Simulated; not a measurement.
# C₆H₁₀AlFO₂: a spread of methods and bases

How do the results and run time of C₆H₁₀AlFO₂ respond when the settings are drawn wide?

Computed with an electronic-structure code, Gaussian basis. Level: the settings change from run to run.

## (1) The geometry

An earlier PBE0-D4 in a triple-zeta def2 set relaxation fixed the geometry.

SMILES `CC1=CC(C)=[O+][Al-]([CH3])([F])[O]1`, 20 atoms, charge 0, spin multiplicity 1.

Atoms are counted from 1 here; the program's logs count them from 0.

Bond lengths: C1–C2 1.490 Å, C1–H11 1.088 Å, C1–H12 1.093 Å, C1–H13 1.093 Å, C2–C3 1.395 Å, C2–O10 1.274 Å, C3–C4 1.395 Å, C3–H14 1.080 Å, C4–C5 1.490 Å, C4–O6 1.274 Å, C5–H15 1.093 Å, C5–H16 1.088 Å, C5–H17 1.093 Å, O6–Al7 1.822 Å, Al7–C8 1.939 Å, Al7–F9 1.665 Å, Al7–O10 1.822 Å, C8–H18 1.094 Å and more. Angles: C2–C1–H11 112.5°, C2–C1–H12 109.0°, C2–C1–H13 108.9°, H11–C1–H12 109.7°, H11–C1–H13 109.7°, H12–C1–H13 106.9°, C1–C2–C3 120.6°, C1–C2–O10 115.6°, C3–C2–O10 123.8°, C2–C3–C4 123.1°, C2–C3–H14 118.5°, C4–C3–H14 118.4°, C3–C4–C5 120.6°, C3–C4–O6 123.8°, C5–C4–O6 115.6°, C4–C5–H15 109.0°, C4–C5–H16 112.5°, C4–C5–H17 108.9° and more.

Geometry (Å):

```csv
atom,x (Å),y (Å),z (Å)
C1,1.1538,-2.1219,-1.6405
C2,0.6016,-0.9676,-0.8761
C3,-0.6948,-0.5119,-1.1171
C4,-1.2763,0.5399,-0.4087
C5,-2.6801,0.9566,-0.6867
O6,-0.6776,1.1962,0.5050
Al7,1.0787,1.0506,0.9687
C8,1.3472,0.7950,2.8718
F9,1.8788,2.2876,0.1937
O10,1.3827,-0.4576,-0.0078
H11,0.4439,-2.5218,-2.3617
H12,1.4464,-2.9063,-0.9383
H13,2.0622,-1.8019,-2.1568
H14,-1.2832,-1.0105,-1.8731
H15,-3.2626,0.8819,0.2348
H16,-3.1465,0.3562,-1.4652
H17,-2.6845,2.0088,-0.9816
H18,1.0520,1.6817,3.4408
H19,2.3986,0.6029,3.1060
H20,0.7679,-0.0484,3.2594
```

## (2) rPW86-PBE/ANO-RCC-VTZP

Set apart from the defaults: charge -1, multiplicity 2, rVV10 dispersion, the search for lower states set to light.

Input file in.yaml:

```yaml
crystal:
  periodic: [false, false, false]
  atoms:
    - {symbol: C, position_ang: [1.153833, -2.121851, -1.640503]}
    - {symbol: C, position_ang: [0.601574, -0.967648, -0.876127]}
    - {symbol: C, position_ang: [-0.694792, -0.511947, -1.117084]}
    - {symbol: C, position_ang: [-1.276324, 0.539864, -0.408694]}
    - {symbol: C, position_ang: [-2.680063, 0.956615, -0.686688]}
    - {symbol: O, position_ang: [-0.677556, 1.196178, 0.505005]}
    - {symbol: Al, position_ang: [1.078744, 1.050599, 0.968706]}
    - {symbol: C, position_ang: [1.347207, 0.795018, 2.871773]}
    - {symbol: F, position_ang: [1.878829, 2.287605, 0.193656]}
    - {symbol: O, position_ang: [1.382654, -0.457635, -0.007843]}
    - {symbol: H, position_ang: [0.443907, -2.521849, -2.361702]}
    - {symbol: H, position_ang: [1.446413, -2.906317, -0.938264]}
    - {symbol: H, position_ang: [2.062212, -1.801892, -2.156793]}
    - {symbol: H, position_ang: [-1.283219, -1.010514, -1.873135]}
    - {symbol: H, position_ang: [-3.262615, 0.881915, 0.234764]}
    - {symbol: H, position_ang: [-3.146494, 0.356151, -1.465153]}
    - {symbol: H, position_ang: [-2.684507, 2.008846, -0.981611]}
    - {symbol: H, position_ang: [1.052038, 1.681738, 3.440790]}
    - {symbol: H, position_ang: [2.398589, 0.602885, 3.105972]}
    - {symbol: H, position_ang: [0.767872, -0.048361, 3.259433]}
basis:
  gaussian: {orbitals: ANO-RCC-VTZP}
total_charge: -1
magnetization: {spin_polarized: true, initial_magnetization: 1}
hamiltonian: {xc: {name: rPW86-PBE}, dispersion: rvv10}
scf: {lower_state_search: light}
```

On the command line:

```console
$ dft run in.yaml --threads 4 --pin off --events-out ev --progress --plain --max-ram 46080MiB --backend cuda --devices 0, --max-vram 37GiB
```

Log:

```text
Functional definition: rPW86-PBE+rVV10
  name "rPW86-PBE+rVV10"
  cite "Murray, Lee & Langreth, J. Chem. Theory Comput. 5, 2754 (2009) doi:10.1021/ct900365q"
  cite "Perdew, Burke & Ernzerhof, Phys. Rev. Lett. 77, 3865 (1996) doi:10.1103/PhysRevLett.77.3865"
  cite "Vydrov & Van Voorhis, J. Chem. Phys. 133, 244103 (2010) doi:10.1063/1.3521275"
  cite "Sabatini, Gorni & de Gironcoli, Phys. Rev. B 87, 041108(R) (2013) doi:10.1103/PhysRevB.87.041108"
  parent "pbe"
  exchange = rpw86_x
  correlation = pbe_c + rvv10(6.3, 0.0093)
2844 factors; their error is unknown
mean field evaluation 1: about -19824.9698 eV, gradient 7.8e1 eV
mean field evaluation 2: about -19715.8507 eV, gradient 1.5e2 eV
mean field evaluation 4: about -19850.1757 eV, gradient 1.1e1 eV
mean field evaluation 8: about -19850.7749 eV, gradient 2.2e-1 eV
mean field evaluation 16: about -19850.7099 eV, gradient 1.2e-2 eV
mean field evaluation 32: about -19848.9869 eV, gradient 1.3e1 eV
mean field evaluation 64: about -19850.2224 eV, gradient 3.2e0 eV
mean field -19850.70987012 eV, -729.5001324325 hartree, gradient 4.6e-6 eV, S^2 0.758385; 10 other end points of the search recorded, 0 dependent functions left out
reference -19850.71012239 eV, -729.5001417034 hartree; 43, 42 occupied and 401, 402 virtual orbitals, 2844 factors
Total energy: -19850.71012239 eV, -729.5001417034 hartree
Relativity: scalar
```

It took 26 s on 1 × H100 (card shared with other runs) with 4 threads of AMD EPYC 7R13, shared host; peak host memory 1.5 GiB.

⟨S²⟩ 0.758.

## (3) SPW92/cc-pVTZ

Options: charge -1, multiplicity 2, the search for lower states set to full.

Edit in.yaml of step 2 so:

```diff
@@ -24,6 +24,6 @@
 basis:
-  gaussian: {orbitals: ANO-RCC-VTZP}
+  gaussian: {orbitals: cc-pVTZ}
 total_charge: -1
 magnetization: {spin_polarized: true, initial_magnetization: 1}
-hamiltonian: {xc: {name: rPW86-PBE}, dispersion: rvv10}
-scf: {lower_state_search: light}
+hamiltonian: {xc: {name: SPW92}}
+scf: {lower_state_search: full}
```

The command is unchanged.

Log (excerpt; [...] marks lines left out):

```text
Functional definition: SPW92
  name "SPW92"
  cite "Dirac, Proc. Camb. Phil. Soc. 26, 376 (1930) doi:10.1017/S0305004100016108"
  cite "Slater, Phys. Rev. 81, 385 (1951) doi:10.1103/PhysRev.81.385"
  cite "Perdew & Wang, Phys. Rev. B 45, 13244 (1992) doi:10.1103/PhysRevB.45.13244"
[...]
2337 factors; their error is unknown
[...]
mean field -19669.78048549 eV, -722.8511001856 hartree, gradient 1.4e-5 eV, S^2 0.753112; 10 other end points of the search recorded, 0 dependent functions left out
reference -19669.78054581 eV, -722.8511024026 hartree; 43, 42 occupied and 401, 402 virtual orbitals, 2337 factors
Total energy: -19669.78054581 eV, -722.8511024026 hartree
```

Run time: 32 s. Hardware: 1 × H100 (card shared with other runs) with 4 threads of AMD EPYC 7R13, shared host; peak host memory 1.1 GiB.

⟨S²⟩ 0.753.

## (4) wB97/pcseg-2

This run has high accuracy, the search for lower states set to off.

Edit in.yaml of step 3 so:

```diff
@@ -24,6 +24,6 @@
 basis:
-  gaussian: {orbitals: cc-pVTZ}
-total_charge: -1
-magnetization: {spin_polarized: true, initial_magnetization: 1}
-hamiltonian: {xc: {name: SPW92}}
-scf: {lower_state_search: full}
+  gaussian: {orbitals: pcseg-2}
+hamiltonian: {xc: {name: wB97}}
+accuracy: high
+scf: {lower_state_search: off}
+output: {forces: true}
```

Launched as before.

Log (excerpt; [...] marks lines left out):

```text
Functional definition: wB97
  name "wB97"
  cite "Chai & Head-Gordon, J. Chem. Phys. 128, 084106 (2008) doi:10.1063/1.2834918"
  cite "Becke, J. Chem. Phys. 107, 8554 (1997) doi:10.1063/1.475007"
[...]
  # The coefficients of nought are those of the uniform gas.
[...]
      + integral(e_c_pw_opposite_spin*poly(b97_u_opposite, 1, cos1, cos2, cos3, cos4))
[...]
8376 factors; integrals over basis functions are off by at most 2.5e-7 eV
1277 factors; integrals over basis functions are off by at most 2.5e-9 eV
[...]
mean field -19801.70506907 eV, -727.6992392106 hartree, gradient 2.2e-8 eV, S^2 0.000000; 0 other end points of the search recorded, 0 dependent functions left out
[...]
reference -19801.70506705 eV, -727.6992391363 hartree; 42, 42 occupied and 402, 402 virtual orbitals, 8376 factors
Total energy: -19801.70506705 eV, -727.6992391363 hartree
[...]
Atom 12 at     2.062212    -1.801892    -2.156793 Å, force    -0.050901     0.004174     0.024810 eV/Å
Atom 13 at    -1.283219    -1.010514    -1.873135 Å, force    -0.000500    -0.000008    -0.002055 eV/Å
Atom 14 at    -3.262615     0.881915     0.234764 Å, force     0.042329    -0.009356    -0.036677 eV/Å
Atom 15 at    -3.146494     0.356151    -1.465153 Å, force     0.011156     0.004703     0.010191 eV/Å
Atom 16 at    -2.684507     2.008846    -0.981611 Å, force     0.020184    -0.053119     0.007958 eV/Å
Atom 17 at     1.052038     1.681738     3.440790 Å, force     0.011110    -0.035032    -0.010387 eV/Å
Atom 18 at     2.398589     0.602885     3.105972 Å, force    -0.037864     0.004174     0.001849 eV/Å
Atom 19 at     0.767872    -0.048361     3.259433 Å, force     0.021654     0.028260    -0.003909 eV/Å
Dipole moment:    -0.749867    -0.770505    -0.527574 e Å
Checks for a lower state left out: stability, starts, cluster_reference, orbital_swaps, neighbouring_geometries, increment
```

Wall time 22 s (1 × H100 (card shared with other runs) with 4 threads of AMD EPYC 7R13, shared host); peak host memory 2.2 GiB.

Largest force 0.331 eV/Å, dipole 5.75 D.

## (5) B2GP-PLYP/aug-pcseg-2

Options: charge -1, multiplicity 2, a grid of angular degree 47, a point charge of -1.00 e beside it, high accuracy, the search for lower states set to light.

Edit in.yaml of step 4 so:

```diff
@@ -24,6 +24,7 @@
 basis:
-  gaussian: {orbitals: pcseg-2}
-hamiltonian: {xc: {name: wB97}}
+  gaussian: {orbitals: aug-pcseg-2, final_grid: {core_spheres: 20, valence_spheres: 16, degree: 47}, point_charges: [{charge: -1.00, position_ang: [7.358, 0.889, 0.712]}]}
+total_charge: -1
+magnetization: {spin_polarized: true, initial_magnetization: 1}
+hamiltonian: {xc: {name: B2GP-PLYP}}
 accuracy: high
-scf: {lower_state_search: off}
-output: {forces: true}
+scf: {lower_state_search: light}
```

Launched as before.

Log (excerpt; [...] marks lines left out):

```text
Functional definition: B2GP-PLYP
  name "B2GP-PLYP"
  cite "Karton, Tarnopolsky, Lamère, Schatz & Martin, J. Phys. Chem. A 112, 12868 (2008) doi:10.1021/jp801805p"
  cite "Becke, Phys. Rev. A 38, 3098 (1988) doi:10.1103/PhysRevA.38.3098"
  cite "Lee, Yang & Parr, Phys. Rev. B 37, 785 (1988) doi:10.1103/PhysRevB.37.785"
[...]
10359 factors; integrals over basis functions are off by at most 1.1e-8 eV
[...]
mean field -19765.86784949 eV, -726.3822456822 hartree, gradient 5.7e-8 eV, S^2 0.750018; 18 other end points of the search recorded, 1 dependent functions left out
14 core orbitals not correlated: weight in the atoms' cores, before any rotation towards them, 1.000 or more for the frozen orbitals, at most 0.000 for the correlated occupied ones
reference -19765.86788602 eV, -726.3822470249 hartree; 29, 28 occupied and 650, 651 virtual orbitals, 10359 factors
second order -55.39831791 eV of doubles, -0.00000000 eV of singles
Total energy: -19785.81128047 eV, -727.1151532526 hartree
```

Run time: 73 s. Hardware: 1 × H100 (card shared with other runs) with 4 threads of AMD EPYC 7R13, shared host; peak host memory 19 GiB.

⟨S²⟩ 0.750.

## (6) BLYP/cc-pVTZ-DK

This run has D4 dispersion, relativity set to scalar.

Edit in.yaml of step 5 so:

```diff
@@ -24,7 +24,3 @@
 basis:
-  gaussian: {orbitals: aug-pcseg-2, final_grid: {core_spheres: 20, valence_spheres: 16, degree: 47}, point_charges: [{charge: -1.00, position_ang: [7.358, 0.889, 0.712]}]}
-total_charge: -1
-magnetization: {spin_polarized: true, initial_magnetization: 1}
-hamiltonian: {xc: {name: B2GP-PLYP}}
-accuracy: high
-scf: {lower_state_search: light}
+  gaussian: {orbitals: cc-pVTZ-DK}
+hamiltonian: {xc: {name: BLYP}, dispersion: d4, pseudopotentials: {relativity: scalar}}
```

Same command.

Log:

```text
Functional definition: BLYP
  name "BLYP"
  cite "Becke, Phys. Rev. A 38, 3098 (1988) doi:10.1103/PhysRevA.38.3098"
  cite "Lee, Yang & Parr, Phys. Rev. B 37, 785 (1988) doi:10.1103/PhysRevB.37.785"
  parameter beta = 0.0042
  parameter a = 0.04918
  parameter b = 0.132
  parameter c = 0.2533
  parameter d = 0.349
  exchange = b88_x(beta = beta)
  correlation = lyp_c(a = a, b = b, c = c, d = d)
2340 factors; their error is unknown
mean field evaluation 1: about -19788.3473 eV, gradient 1.3e2 eV
mean field evaluation 2: about -19740.7580 eV, gradient 1.9e2 eV
mean field evaluation 4: about -19818.6256 eV, gradient 2.0e1 eV
mean field evaluation 8: about -19819.4845 eV, gradient 1.3e-1 eV
mean field evaluation 16: about -19819.4303 eV, gradient 3.8e-3 eV
mean field -19819.43033852 eV, -728.3506308483 hartree, gradient 1.8e-5 eV, S^2 0.000000; 0 other end points of the search recorded, 0 dependent functions left out
reference -19819.43084923 eV, -728.3506496164 hartree; 42, 42 occupied and 402, 402 virtual orbitals, 2340 factors
Total energy: -19820.54711877 eV, -728.3916717653 hartree
Relativity: scalar
```

It took 2.3 s on 1 × H100 (card shared with other runs) with 4 threads of AMD EPYC 7R13, shared host; peak host memory 0.95 GiB.

(Part 1 of 2 ends here.)
